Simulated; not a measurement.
# NaAu2: a trial structure relaxed, part 2 of 2

Where does NaAu2 go from the start given, structure reported for this formula (Fd-3m, No. 227)?

DFT PBE, scalar-relativistic, plane waves, PAW. Earlier steps stand in the parts before.

## 4. Relaxing cell and atoms

The input, input.yaml:

```yaml
crystal:
  lattice:
    - [0.0, 3.9753775041, 3.9753775041]
    - [3.9753775041, 0.0, 3.9753775041]
    - [3.9753775041, 3.9753775041, 0.0]
  atoms:
    - { symbol: Na, position: [0.0, 0.0, 0.0] }
    - { symbol: Na, position: [0.25, 0.25, 0.25] }
    - { symbol: Au, position: [0.625, 0.625, 0.625] }
    - { symbol: Au, position: [0.125, 0.625, 0.625] }
    - { symbol: Au, position: [0.625, 0.625, 0.125] }
    - { symbol: Au, position: [0.625, 0.125, 0.625] }
basis:
  ecutwfc: 420
kpoints:
  mp_grid: { grid: [8, 8, 8] }
hamiltonian:
  xc: pbe
scf:
  occupations: { method: gaussian, width: 0.1 }
output:
  forces: true
  stress: true
  eigenvalues: true
relax:
  adjacent_minimum: "off"
  f_tol: 0.01
  max_steps: 80
  cell: { stress_tol: 0.05 }
```

Command:

```bash
$ dft run input.yaml --threads 1 --pin off --max-ram 2560MiB --backend cpu --events-out ev --progress --plain --runs-dir out
```

Log:

```text
Warning: RAYON_NUM_THREADS=1 ignored (pool sized by the plan → 1); use --threads N
Engine: dft, x86_64-unknown-linux-gnu
Pseudopotentials: kind: paw
Pseudopotential: Na, paw, valence charge 9, recommended cutoff 420 eV (normal), Na.paw
Pseudopotential: Au, paw, valence charge 19, recommended cutoff 420 eV (normal), Au.paw
Functional definition: PBE
  parameter kappa = 0.804
  parameter beta = 0.06672455060314922
  exchange = pbe_x(kappa = kappa, mu = beta*pi^2/3)
  correlation = pbe_c(beta = beta)
Crystal: 6 atoms, lattice volume = 125.651 Å³
Basis set: ecut = 420 eV, 2445 PW (Γ), exchange–correlation on 80×80×80 points (8 copies of the dense FFT grid, shifted against one another)
Bands: 57, of which v1, the nominal top of the filled ones, is band 47 counted from 1 (46 counted from 0)
Symmetry: 48 space group operations
Space group: Fd-3m (ITA 227), of the structure as read, at distance tolerance 5.0e-5 Å
k-points: 29 of 512
Non-local potential: Na, projectors of the file, l = 0: 3, l = 1: 2, l = 2: 1
Non-local potential: Au, projectors of the file, l = 0: 3, l = 1: 2, l = 2: 2, l = 3: 1
PAW form: soft (Blöchl's): semilocal exchange-correlation on the pseudo side does not see the compensation charge
PAW one-centre angular grid: Na, 110 points (default); XC on 64 Gauss nodes
PAW one-centre angular grid: Au, 590 points (default); XC on 64 Gauss nodes
Initial density: superposition of atomic densities (neutral atoms: chi_scale 0, normalization atom), corrected by the library's trained network
Initial wavefunctions: pseudopotential atomic-orbital guess
Functional: x = pbe(κ = 0.804, μ = 0.2195149727645171), c = pbe(β = 0.06672455060314922)
SCF iter   1: F=—  HF=-55572.378860 eV  |F-HF|=—  |Δ(HF+E_count)|=         —  Δρ=1.34e-3  dr2=1.33e-3  ethr=1.77e-3  ⟨swp⟩=6.3  Hψ=5782  notcnv=0  defer=37
preconditioner: auto → LDOS  [metal: Δε(μ)=0.091 eV  Ē_g=13.196 eV  σ=0.100 eV  W_gap=0.42  n_scr=26 (ndim 8)  ℏωp=25.2 eV  f_vac=0.044  D(μ)=1.71/eV (n_scr^D=8)  β→1.0]
SCF iter   2: F=—  HF=-55572.381943 eV  |F-HF|=—  |Δ(HF+E_count)|=   3.08e-3  Δρ=7.18e-4  dr2=6.15e-4  ethr=1.41e-6  ⟨swp⟩=2.4  Hψ=3337  notcnv=0  defer=43
SCF iter   3: F=—  HF=-55572.381758 eV  |F-HF|=—  |Δ(HF+E_count)|=   1.84e-4  Δρ=2.45e-4  dr2=6.89e-5  ethr=6.55e-7  ⟨swp⟩=2.0  Hψ=2765  notcnv=0  defer=43
SCF iter   4: F=—  HF=-55572.381746 eV  |F-HF|=—  |Δ(HF+E_count)|=   1.26e-5  Δρ=3.86e-5  dr2=1.23e-6  ethr=7.33e-8  ⟨swp⟩=2.0  Hψ=2173  notcnv=0  defer=43
iter 5 did not close the SCF: its close was put off for the readings that it lacked (scf_convergence_deferred on its scf_iter line)
SCF iter   5: F=-55572.381747 eV  HF=-55572.381747 eV  |F-HF|=1.43e-8  |Δ(HF+E_count)|=   1.32e-6  Δρ=8.50e-6  dr2=9.89e-8  ethr=1.31e-9  ⟨swp⟩=2.1  Hψ=2263  notcnv=0  defer=43
SCF iter   6: F=-55572.381747 eV  HF=-55572.381747 eV  |F-HF|=2.82e-9  |Δ(HF+E_count)|=   6.17e-8  Δρ=2.45e-6  dr2=4.55e-9  ethr=1.05e-10  ⟨swp⟩=7.9  Hψ=7555  notcnv=0
SCF 1 converged in 6 iterations: F = -55572.381747 eV  dr2 = 4.55e-9
relax step   1: F+E_penalty+E_count = -55572.38174721 eV  Δ(F+E_penalty+E_count) = +0.000e0 eV  max|allowed force component| = 1.542e-17 eV/Å  Δτ_max = 0.0000 Å  P = -0.278 GPa  Ω = 125.651 Å³  (6 SCF iters, dr2 threshold 1.00e-7 eV, accepted)
Crystal: 6 atoms, lattice volume = 124.918 Å³
Basis set: ecut = 420 eV, 2421 PW (Γ), exchange–correlation on 80×80×80 points (8 copies of the dense FFT grid, shifted against one another)
Initial density: handed on by an earlier stage of this run
Initial wavefunctions: those handed on with the density
iter 1 solved again at ethr=7.15e-7 eV; its pass at ethr=3.10e-3 eV (dr2=6.72e-4 eV) is discarded
SCF iter   1: F=—  HF=-55572.382554 eV  |F-HF|=—  |Δ(HF+E_count)|=         —  Δρ=6.38e-4  dr2=1.04e-3  ethr=7.15e-7  ⟨swp⟩=2.1  Hψ=6550  notcnv=0
preconditioner: auto → LDOS  [metal: Δε(μ)=0.081 eV  Ē_g=13.226 eV  σ=0.100 eV  W_gap=0.38  n_scr=26 (ndim 8)  ℏωp=25.3 eV  f_vac=0.047  D(μ)=1.74/eV (n_scr^D=14)  β→1.0]
SCF iter   2: F=—  HF=-55572.382363 eV  |F-HF|=—  |Δ(HF+E_count)|=   1.91e-4  Δρ=6.21e-4  dr2=4.56e-4  ethr=7.15e-7  ⟨swp⟩=2.0  Hψ=2609  notcnv=0
SCF iter   3: F=—  HF=-55572.382241 eV  |F-HF|=—  |Δ(HF+E_count)|=   1.22e-4  Δρ=1.37e-4  dr2=3.11e-5  ethr=4.85e-7  ⟨swp⟩=2.4  Hψ=2762  notcnv=0
SCF iter   4: F=—  HF=-55572.382215 eV  |F-HF|=—  |Δ(HF+E_count)|=   2.57e-5  Δρ=1.95e-5  dr2=6.49e-7  ethr=3.31e-8  ⟨swp⟩=2.0  Hψ=2248  notcnv=0
SCF iter   5: F=-55572.382215 eV  HF=-55572.382215 eV  |F-HF|=9.57e-9  |Δ(HF+E_count)|=   1.85e-7  Δρ=5.42e-6  dr2=2.96e-8  ethr=2.05e-10  ⟨swp⟩=5.5  Hψ=6327  notcnv=0
SCF 2 converged in 5 iterations: F = -55572.382215 eV  dr2 = 2.96e-8
relax step   2: F+E_penalty+E_count = -55572.38221524 eV  Δ(F+E_penalty+E_count) = -4.680e-4 eV  max|allowed force component| = 2.458e-17 eV/Å  Δτ_max = 0.0000 Å  P = +0.145 GPa  Ω = 124.918 Å³  energy of the carried Pulay correction = +1.581e-4 eV  (5 SCF iters, dr2 threshold 1.93e-7 eV, accepted)
Crystal: 6 atoms, lattice volume = 125.168 Å³
iter 1 solved again at ethr=8.02e-8 eV; its pass at ethr=3.10e-3 eV (dr2=7.54e-5 eV) is discarded
SCF iter   1: F=—  HF=-55572.382334 eV  |F-HF|=—  |Δ(HF+E_count)|=         —  Δρ=2.19e-4  dr2=1.20e-4  ethr=8.02e-8  ⟨swp⟩=2.0  Hψ=6367  notcnv=0
preconditioner: auto → LDOS  [metal: Δε(μ)=0.087 eV  Ē_g=13.217 eV  σ=0.100 eV  W_gap=0.40  n_scr=26 (ndim 8)  ℏωp=25.3 eV  f_vac=0.047  D(μ)=1.72/eV (n_scr^D=8)  β→1.0]
SCF iter   2: F=—  HF=-55572.382315 eV  |F-HF|=—  |Δ(HF+E_count)|=   1.84e-5  Δρ=2.13e-4  dr2=5.40e-5  ethr=8.02e-8  ⟨swp⟩=2.0  Hψ=2632  notcnv=0
SCF iter   3: F=—  HF=-55572.382295 eV  |F-HF|=—  |Δ(HF+E_count)|=   2.05e-5  Δρ=4.64e-5  dr2=3.58e-6  ethr=5.75e-8  ⟨swp⟩=2.4  Hψ=2792  notcnv=0
SCF iter   4: F=—  HF=-55572.382273 eV  |F-HF|=—  |Δ(HF+E_count)|=   2.16e-5  Δρ=6.63e-6  dr2=7.46e-8  ethr=3.81e-9  ⟨swp⟩=2.0  Hψ=2243  notcnv=0
SCF iter   5: F=-55572.382273 eV  HF=-55572.382273 eV  |F-HF|=8.80e-10  |Δ(HF+E_count)|=   2.22e-8  Δρ=1.77e-6  dr2=3.26e-9  ethr=5.58e-11  ⟨swp⟩=4.1  Hψ=5129  notcnv=0
SCF 3 converged in 5 iterations: F = -55572.382273 eV  dr2 = 3.26e-9
relax step   3: F+E_penalty+E_count = -55572.38227313 eV  Δ(F+E_penalty+E_count) = -5.789e-5 eV  max|allowed force component| = 1.542e-17 eV/Å  Δτ_max = 0.0000 Å  P = -0.001 GPa  Ω = 125.168 Å³  energy of the carried Pulay correction = +1.040e-4 eV  (5 SCF iters, dr2 threshold 5.24e-8 eV, accepted)
Initial wavefunctions: pseudopotential atomic-orbital guess (no wavefunctions were taken with the density)
iter 1 solved again at ethr=9.96e-8 eV; its pass at ethr=3.10e-3 eV (dr2=9.36e-5 eV) is discarded
SCF iter   1: F=—  HF=-55572.382179 eV  |F-HF|=—  |Δ(HF+E_count)|=         —  Δρ=7.56e-6  dr2=1.55e-8  ethr=9.96e-8  ⟨swp⟩=3.0  Hψ=9707  notcnv=0
eigensolver tolerance schedule: the retry pair's looser diagonalisation over-reported the residual by 6033.29 of it (diagonalisation noise at 0.24 of the residual, at the tolerance the schedule requests for it); recorded, not acted on — ethr = c·dr2/N_el stays at c = 1.0e-1
preconditioner: auto → LDOS  [metal: Δε(μ)=0.086 eV  Ē_g=13.216 eV  σ=0.100 eV  W_gap=0.40  n_scr=26 (ndim 8)  ℏωp=25.3 eV  f_vac=0.047  D(μ)=1.72/eV (n_scr^D=8)  β→1.0]
SCF iter   2: F=—  HF=-55572.382179 eV  |F-HF|=—  |Δ(HF+E_count)|=   2.45e-7  Δρ=2.88e-6  dr2=6.00e-9  ethr=1.65e-11  ⟨swp⟩=2.8  Hψ=3223  notcnv=0
SCF iter   3: F=—  HF=-55572.382179 eV  |F-HF|=—  |Δ(HF+E_count)|=   2.03e-9  Δρ=9.63e-7  dr2=1.42e-9  ethr=6.38e-12  ⟨swp⟩=2.0  Hψ=3009  notcnv=0
SCF iter   4: F=—  HF=-55572.382179 eV  |F-HF|=—  |Δ(HF+E_count)|=  2.62e-10  Δρ=2.16e-7  dr2=6.47e-11  ethr=1.51e-12  ⟨swp⟩=2.0  Hψ=2209  notcnv=0
SCF iter   5: F=-55572.382179 eV  HF=-55572.382179 eV  |F-HF|=1.46e-11  |Δ(HF+E_count)|=  1.46e-11  Δρ=9.28e-8  dr2=9.03e-12  ethr=1.00e-12  ⟨swp⟩=5.8  Hψ=5729  notcnv=0
SCF 4 converged in 5 iterations: F = -55572.382179 eV  dr2 = 9.03e-12
relax step   4: F+E_penalty+E_count = -55572.38217899 eV  Δ(F+E_penalty+E_count) = +9.414e-5 eV  max|allowed force component| = 2.313e-17 eV/Å  Δτ_max = 0.0000 Å  P = -0.001 GPa  Ω = 125.168 Å³  stress off target by 7.74e-4 GPa  SCF on the basis re-selected at this cell (its energy is not comparable with the rows above)  (5 SCF iters)
basis re-selected at this cell: Δ(F+E_penalty+E_count) = +9.414e-5 eV, ΔP = +0.000 GPa vs the last step (what re-selecting the basis moved, of the pressure what is left beyond the Pulay correction that the steps carried, after the strain that the cell walked since its last selection, with what the two solves' SCF thresholds leave and, on support functions, any second-order correction that the steps lacked; it is no measure of the basis error at this ecutwfc). This SCF's stress stands 7.74e-4 GPa from its target on what of the cell is left free (relax.cell.stress_tol is 5.00e-2 GPa) and its largest allowed force component is 2.31e-17 eV/Å (relax.f_tol is 1.00e-2 eV/Å): within both
SCF converged after 5 iterations
Free energy (F): -55572.382179 eV
Harris-Foulkes:  -55572.382179 eV  (|F-HF|=1.46e-11)
Internal energy: -55572.373572 eV  (E = F + TS)
E sigma→0 (E₀):  -55572.377876 eV
Entropy (-TS):   -0.008607 eV (-1.434 meV/atom)
Fermi energy:    12.085733 eV
--- Per-component energies (eV) ---
  E_band       = -1745.067345
  E_kinetic    = 2660.490258
  E_local      = -12322.880565  (includes V_loc(G=0)·N_el)
  E_nonlocal   = 522.523936
  E_hartree    = 5060.685523
  E_xc         = -990.810939
  E_vxc        = -1201.907932  (∫ρ·V_xc dr)
  E_paw        = -39351.461005  (= ΣΔE_a)
  E_vpaw       = -1524.669509  (= ΣTr[D̂ρ^β])
  E_aug_tail   = 0.005664  (compensation charges beyond the density's cutoff)
  E_ewald      = -11150.926445
  E_smearing   = -0.008607  (= −TS)
  E_closure    = 0.000000  (closes the sum)
  Σ components = -55572.382179   (vs F -55572.382179, Δ=0.00e0)
--- Forces (eV/Å), atoms counted from 1 ---
  atom   1  Na    -0.00000000    -0.00000000     0.00000000
  atom   2  Na     0.00000000    -0.00000000    -0.00000000
  atom   3  Au     0.00000000    -0.00000000    -0.00000000
  atom   4  Au     0.00000000    -0.00000000    -0.00000000
  atom   5  Au     0.00000000    -0.00000000     0.00000000
  atom   6  Au     0.00000000    -0.00000000     0.00000000
  max |Σ_I F_I| component: 1.39e-17 eV/Å
--- Stress (GPa, compression-positive) ---
       -0.000774       0.000000       0.000000
        0.000000      -0.000774      -0.000000
        0.000000       0.000000      -0.000774
  P = ⅓ Tr σ = -0.0008 GPa (-0.008 kbar)
--- Band table (eV; the first three rows and the last of 29) ---
  k-point 0: bands = ["-93.2425", "-93.2302", "-93.2302", "-93.2302", "-44.9026", "-44.7405", "-44.7405", "-44.7405", "-44.6722", "-44.6722", "-44.6032", "-44.6032", "-44.6032", "-44.5867", "-44.5867", "-44.5867", "-39.9857", "-39.9817", "-11.9188", "-11.9188", "-11.9188", "-11.8955", "-11.8955", "-11.8955", "3.7537", "6.0907", "6.0907", "6.0907", "6.1425", "6.8355", "6.8355", "7.2310", "7.2310", "7.2310", "9.1010", "9.1010", "9.1010", "9.2263", "9.2263", "9.2263", "9.2552", "9.2552", "10.7016", "10.7016", "10.7016", "12.3579", "13.2689", "13.2689", "13.2689", "15.3995", "15.3995", "15.6222", "15.6222", "15.6222", "17.4595", "19.3352", "19.3352"]
  k-point 1: bands = ["-93.2421", "-93.2305", "-93.2302", "-93.2302", "-44.8965", "-44.7403", "-44.7380", "-44.7380", "-44.6708", "-44.6708", "-44.6097", "-44.6045", "-44.6045", "-44.5893", "-44.5893", "-44.5867", "-39.9856", "-39.9818", "-11.9192", "-11.9192", "-11.9187", "-11.8958", "-11.8952", "-11.8952", "3.8687", "6.1202", "6.1598", "6.1598", "6.2263", "6.8766", "6.8766", "7.2280", "7.2891", "7.2891", "9.0337", "9.0337", "9.0597", "9.0965", "9.2050", "9.2050", "9.2171", "9.2171", "10.4156", "10.4156", "10.7016", "11.6555", "12.9303", "13.4139", "13.4139", "15.0941", "15.0941", "16.0067", "16.0067", "16.5954", "17.8976", "18.6313", "19.7220"]
  k-point 2: bands = ["-93.2412", "-93.2315", "-93.2302", "-93.2302", "-44.8805", "-44.7396", "-44.7320", "-44.7320", "-44.6660", "-44.6660", "-44.6269", "-44.6108", "-44.6108", "-44.5940", "-44.5940", "-44.5867", "-39.9853", "-39.9821", "-11.9200", "-11.9200", "-11.9185", "-11.8963", "-11.8943", "-11.8943", "4.1774", "6.2245", "6.3267", "6.3267", "6.4614", "7.0162", "7.0162", "7.2353", "7.4704", "7.4704", "8.6212", "8.7748", "8.7748", "9.0858", "9.1139", "9.1139", "9.1994", "9.1994", "9.8082", "9.8082", "10.1754", "10.7015", "12.8014", "13.6633", "13.6633", "14.7006", "14.7006", "16.7542", "16.7542", "17.5353", "18.2023", "19.5754", "20.6370"]
  k-point 28: bands = ["-93.2364", "-93.2364", "-93.2302", "-93.2302", "-44.7999", "-44.7999", "-44.7020", "-44.7020", "-44.6590", "-44.6590", "-44.6423", "-44.6423", "-44.6127", "-44.6127", "-44.6048", "-44.6048", "-39.9837", "-39.9837", "-11.9240", "-11.9240", "-11.9073", "-11.9073", "-11.8908", "-11.8908", "5.8488", "5.8488", "6.8380", "6.8380", "7.4162", "7.4162", "7.4196", "7.4196", "7.9262", "7.9262", "8.0065", "8.0065", "8.1487", "8.1487", "8.4744", "8.4744", "8.9149", "8.9149", "9.0865", "9.0865", "9.6719", "9.6719", "11.1578", "11.1578", "15.5978", "15.5978", "16.0885", "16.0885", "19.8154", "19.8154", "20.4569", "20.4569", "21.5532"]
--- Relaxed structure (3 steps of the walk, 3 accepted, 1 SCFs on fresh bases) ---
  F+E_penalty+E_count = -55572.38217899 eV   max|allowed force component| = 2.313e-17 eV/Å   (the final SCF, on the basis selected at the relaxed cell)
  cell:  # Å, volume = 125.1680 Å³
    - [2.404378678022606e-34, 3.9702796470516266, 3.9702796470516266]
    - [3.9702796470516266, -1.99037970034984e-34, 3.9702796470516266]
    - [3.9702796470516266, 3.9702796470516266, -1.0827665569903128e-34]
  atoms:
    - { symbol: Na, position: [-9.87012653466161e-35, 8.089130119054797e-35, 1.0734340852033983e-34] }
    - { symbol: Na, position: [0.25, 0.25, 0.25] }
    - { symbol: Au, position: [0.6249999999999999, 0.6249999999999999, 0.6249999999999999] }
    - { symbol: Au, position: [0.125, 0.6249999999999999, 0.6249999999999998] }
    - { symbol: Au, position: [0.6249999999999999, 0.6249999999999999, 0.125] }
    - { symbol: Au, position: [0.6249999999999999, 0.125, 0.6249999999999998] }
```

Run time: 48 s. Hardware: 1 thread of Intel Xeon Platinum 8259CL at 2.50GHz (Skylake/Cascade Lake), shared host; peak memory 0.54 GiB.

The steps of the relaxation:

```csv
step,energy from step 1 (eV/cell),largest force component (eV/Å),pressure (GPa),volume (Å³)
1,0.0000,0.0000,-0.28,125.65
2,-0.0005,0.0000,0.14,124.92
3,-0.0005,0.0000,0.00,125.17
4,-0.0004,0.0000,0.00,125.17
```

Step 1 is the start. Step 4 repeats the geometry before it on a plane-wave basis chosen anew for that cell, so its energy need not be comparable with the rows above.

Lengths and angles in the start's conventional setting:

|  | before | after | change |
| --- | --- | --- | --- |
| a (Å) | 7.951 | 7.941 | -0.1 % |
| b (Å) | 7.951 | 7.941 | -0.1 % |
| c (Å) | 7.951 | 7.941 | -0.1 % |
| volume (Å³/atom) | 20.94 | 20.86 | -0.4 % |
| shortest distance (Å) | 2.811 | 2.807 | -0.1 % |
| space group (0.01 Å) | Fd-3m | Fd-3m | same |

Forces and stress were held to the start's 48 operations: a distortion of lower symmetry was not tested.

## 5. Changed: dispersion d3bjatm, accuracy low, ecutwfc left out

Changes to input.yaml since step 4:

```diff
@@ -12,4 +12,2 @@
     - { symbol: Au, position: [0.625, 0.125, 0.625] }
-basis:
-  ecutwfc: 420
 kpoints:
@@ -18,2 +16,3 @@
   xc: pbe
+  dispersion: d3bjatm
 scf:
@@ -22,4 +21,4 @@
   forces: true
+  eigenvalues: true
   stress: true
-  eigenvalues: true
 relax:
@@ -29 +28,2 @@
   cell: { stress_tol: 0.05 }
+accuracy: low
```

Command:

```bash
$ dft run input.yaml --threads 1 --pin off --max-ram 2560MiB --backend cpu --events-out ev --progress --plain --runs-dir out
```

Log (excerpt; [...] marks lines left out):

```text
Warning: RAYON_NUM_THREADS=1 ignored (pool sized by the plan → 1); use --threads N
[...]
[... 4 set-up lines as earlier in the session ...]
[...]
Crystal: 6 atoms, lattice volume = 125.651 Å³
Basis set: ecut = 420 eV, 2445 PW (Γ), exchange–correlation on 80×80×80 points (8 copies of the dense FFT grid, shifted against one another)
Bands: 57, of which v1, the nominal top of the filled ones, is band 47 counted from 1 (46 counted from 0)
[... 2 set-up lines as earlier in the session ...]
k-points: 29 of 512
[...]
SCF iter   1: F=—  HF=-55574.686771 eV  |F-HF|=—  |Δ(HF+E_count)|=         —  Δρ=1.34e-3  dr2=1.33e-3  ethr=1.77e-3  ⟨swp⟩=6.3  Hψ=5782  notcnv=0  defer=37
[...]
       -0.004102       0.000000      -0.000000
        0.000000      -0.004102       0.000000
        0.000000       0.000000      -0.004102
  P = ⅓ Tr σ = -0.0041 GPa (-0.041 kbar)
--- Band table (eV; the first three rows and the last of 29) ---
[...]
--- Relaxed structure (4 steps of the walk, 4 accepted, 1 SCFs on fresh bases) ---
  F+E_penalty+E_count = -55574.74157495 eV   max|allowed force component| = 2.082e-17 eV/Å   (the final SCF, on the basis selected at the relaxed cell)
  cell:  # Å, volume = 120.5233 Å³
    - [-1.7069496310200225e-33, 3.9205503776429897, 3.9205503776429897]
    - [3.9205503776429897, -1.3375351586350924e-33, 3.9205503776429897]
    - [3.9205503776429897, 3.9205503776429897, -6.751367943586657e-34]
  atoms:
    - { symbol: Na, position: [2.2277699851535173e-34, -1.6990432452428522e-34, -1.2804985740190786e-34] }
    - { symbol: Na, position: [0.25, 0.25, 0.25] }
    - { symbol: Au, position: [0.625, 0.625, 0.625] }
    - { symbol: Au, position: [0.125, 0.625, 0.625] }
    - { symbol: Au, position: [0.625, 0.625, 0.125] }
    - { symbol: Au, position: [0.625, 0.125, 0.625] }
```

Run time: 75 s. Hardware: 1 thread of Intel Xeon Platinum 8259CL at 2.50GHz (Skylake/Cascade Lake), shared host; peak memory 0.5 GiB.

```
    run     ending                                     energy change  pressure (GPa)  gap (eV)  force (eV/Å)  cycles  time
 step 4  converged                                                 0             0.0      0.00          0.00       -  48 s
variant  converged  -393.2 meV/atom (offset of the dispersion model)             0.0      0.00          0.00       -  75 s
```

Changing the dispersion term moves the energy by -393.2 meV/atom, and the final volume goes from 125.17 to 120.52 Å³. The dispersion term adds attraction between atoms. Cost: 75 s against 48 s.

## 6. Results

This closing draws on all 2 parts. Changes of volume or cell count from the first structure of part 1.

Formation energies count from the elements, computed with the same settings in runs not shown here.

| quantity | value |
| --- | --- |
| cell (conventional) | a = 7.941 Å, b = 7.941 Å, c = 7.941 Å, α = 90.00°, β = 90.00°, γ = 90.00° |
| space group | Fd-3m (No. 227) |
| volume | 20.86 Å³/atom |
| gap on the mesh | none (metal) |
| formation energy from the elements | -0.374 eV/atom |

The space group stayed Fd-3m, and from the first guess the volume went from 19.70 to 20.86 Å³/atom. With -0.37 eV/atom it lies under the elements, which doesn't yet make it stable against other compounds of them. Spin-orbit coupling is left out for Au.
